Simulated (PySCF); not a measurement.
# CaCl (calcium monochloride) at UPBE0/STO-3G

What is the energy change on altering one bond length of CaCl (calcium monochloride) at UPBE0/STO-3G? Input form: a Python script.

The calculation is run with PySCF 2.14.0.

11 further runs of the same task are left out: 11 set aside as unsound or not needed.

### 1 The structure to begin with

CaCl has 2 atoms, charge 0, and is taken as a doublet. As SMILES, `[Cl][Ca]`. The shape comes from GFN2-xTB, which is rough for such elements, and wasn't checked as a minimum.

Bond lengths: Cl1–Ca2 2.364 Å.

### 2 A single-point energy at UPBE0/STO-3G

File job.py:

```python
from pyscf import gto, dft

molecule = gto.M(
    atom=[
    ('Cl', (0.000000, 0.000000, 0.000000)),
    ('Ca', (0.000000, 0.000000, 2.364380)),
],
    max_memory=1860,
    charge=0,
    spin=1,
    verbose=3,
    basis='sto-3g',
)

mf = dft.UKS(molecule, xc='pbe0')
mf.grids.level = 5
mf.conv_tol = 1e-10
mf.kernel()
if not mf.converged:
    mf = mf.newton().run(mf.mo_coeff, mf.mo_occ)

etot = mf.e_tot
print(f'total energy: {etot:.8f} hartree')
```

Command:

```console
$ OMP_NUM_THREADS=1 python job.py
```

Standard output:

```text
converged SCF energy = -1125.64641811178  <S^2> = 0.75145288  2S+1 = 2.0014524
total energy: -1125.64641811 hartree
```

Run time: 3.9 s. Hardware: 1 thread of Intel Xeon Platinum 8259CL at 2.50GHz (Skylake/Cascade Lake), shared host; peak memory 0.19 GiB.

### 3 The distorted shape

File run.py:

```python
from pyscf import gto, dft

mol = gto.Mole()
mol.atom = 'Cl 0.000000 0.000000 -0.472920; Ca 0.000000 0.000000 2.364380'
mol.basis = 'sto-3g'
mol.spin = 1
mol.max_memory = 1860
mol.verbose = 4
mol.build()

myscf = dft.UKS(mol, xc='pbe0')
myscf.conv_tol = 1e-10
myscf.grids.level = 5
myscf.kernel()
if not myscf.converged:
    myscf = myscf.newton().run(myscf.mo_coeff, myscf.mo_occ)

etot = myscf.e_tot
print('E = %.10f Eh' % etot)
```

Command:

```console
$ OMP_NUM_THREADS=1 python run.py
```

Standard output:

```text
PySCF version 2.14.0

[INPUT] num. atoms = 2
[INPUT] num. electrons = 37
[INPUT] charge = 0
[INPUT] spin (= nelec alpha-beta = 2S) = 1
[INPUT] symmetry False subgroup None
[INPUT] Mole.unit = angstrom
[INPUT] Symbol           X                Y                Z      unit          X                Y                Z       unit  Magmom
[INPUT]  1 Cl     0.000000000000   0.000000000000  -0.472920000000 AA    0.000000000000   0.000000000000  -0.893689278829 Bohr   0.0
[INPUT]  2 Ca     0.000000000000   0.000000000000   2.364380000000 AA    0.000000000000   0.000000000000   4.468030654399 Bohr   0.0

nuclear repulsion = 63.4124878274416
number of shells = 12
number of NR pGTOs = 66
number of NR cGTOs = 22
basis = sto-3g
ecp = {}

******** <class 'pyscf.dft.uks.UKS'> ********
method = UKS
initial guess = minao
damping factor = 0
level_shift factor = 0
DIIS = <class 'pyscf.scf.diis.CDIIS'>
diis_start_cycle = 1
diis_space = 8
diis_damp = 0
SCF conv_tol = 1e-10
SCF conv_tol_grad = None
SCF max_cycles = 50
direct_scf = True
direct_scf_tol = 1e-13
number electrons alpha = 19  beta = 18
XC library pyscf.dft.libxc version 7.0.0
    S. Lehtola, C. Steigemann, M. J.T. Oliveira, and M. A.L. Marques.,  SoftwareX 7, 1–5 (2018)
XC functionals = pbe0
radial grids:
    Treutler-Ahlrichs [JCP 102, 346 (1995); DOI:10.1063/1.469408] (M4) radial grids

becke partition: Becke, JCP 88, 2547 (1988); DOI:10.1063/1.454033
pruning grids: <function nwchem_prune>
grids dens level: 5
symmetrized grids: False
atomic radii adjust function: <function treutler_atomic_radii_adjust>
small_rho_cutoff = 0
Set gradient conv threshold to 1e-05
tot grids = 87784
init E= -1124.82154351106
[... the frontier-level lines of each cycle are left out ...]

cycle= 1 E= -1125.58490289009  delta_E= -0.763  |g|= 0.14  |ddm|=  1.4



cycle= 2 E= -1125.0040239528  delta_E= 0.581  |g|= 0.704  |ddm|= 2.35
cycle= 3 E= -1125.64599091799  delta_E= -0.642  |g|= 0.0278  |ddm|= 1.96
cycle= 4 E= -1125.64765912156  delta_E= -0.00167  |g|= 0.00358  |ddm|= 0.119
cycle= 5 E= -1125.64770539803  delta_E= -4.63e-05  |g|= 0.000873  |ddm|= 0.025
cycle= 6 E= -1125.64770801823  delta_E= -2.62e-06  |g|= 0.000228  |ddm|= 0.00562
cycle= 7 E= -1125.64770828372  delta_E= -2.65e-07  |g|= 0.000115  |ddm|= 0.00224
cycle= 8 E= -1125.64770831617  delta_E= -3.24e-08  |g|= 1.32e-05  |ddm|= 0.000686
cycle= 9 E= -1125.6477083165  delta_E= -3.3e-10  |g|= 8.41e-07  |ddm|= 5.53e-05
cycle= 10 E= -1125.6477083165  delta_E= -2.05e-12  |g|= 3.98e-08  |ddm|= 4.81e-06
Extra cycle  E= -1125.6477083165  delta_E= -6.82e-13  |g|= 3.07e-08  |ddm|= 2.89e-07
converged SCF energy = -1125.6477083165  <S^2> = 0.75226513  2S+1 = 2.0022638
E = -1125.6477083165 Eh
```

Wall time 4.2 s (1 thread of Intel Xeon Platinum 8259CL at 2.50GHz (Skylake/Cascade Lake), shared host); peak memory 0.19 GiB.

### 4 Results

At UPBE0/STO-3G:

```
                                                           quantity           value
                                          first shape: total energy  -1125.64642 Eh
                                         first shape: dipole moment          4.10 D
                    first shape: HOMO energy (highest over α and β)        -3.29 eV
                     first shape: LUMO energy (lowest over α and β)        -0.69 eV
                                                  first shape: ⟨S²⟩           0.751
                                      distorted shape: total energy  -1125.64771 Eh
                                     distorted shape: dipole moment          5.51 D
                distorted shape: HOMO energy (highest over α and β)        -3.66 eV
                 distorted shape: LUMO energy (lowest over α and β)        -1.17 eV
                                              distorted shape: ⟨S²⟩           0.752
energy change with the Cl1–Ca2 bond stretched from 2.364 to 2.837 Å       -0.035 eV
```

**Reading.** With the Cl1–Ca2 bond stretched from 2.364 to 2.837 Å the energy falls by 0.04 eV (3.4 kJ/mol). The first shape isn't relaxed at this level, so the change isn't measured from a minimum. The minimal basis adds a large error of its own.
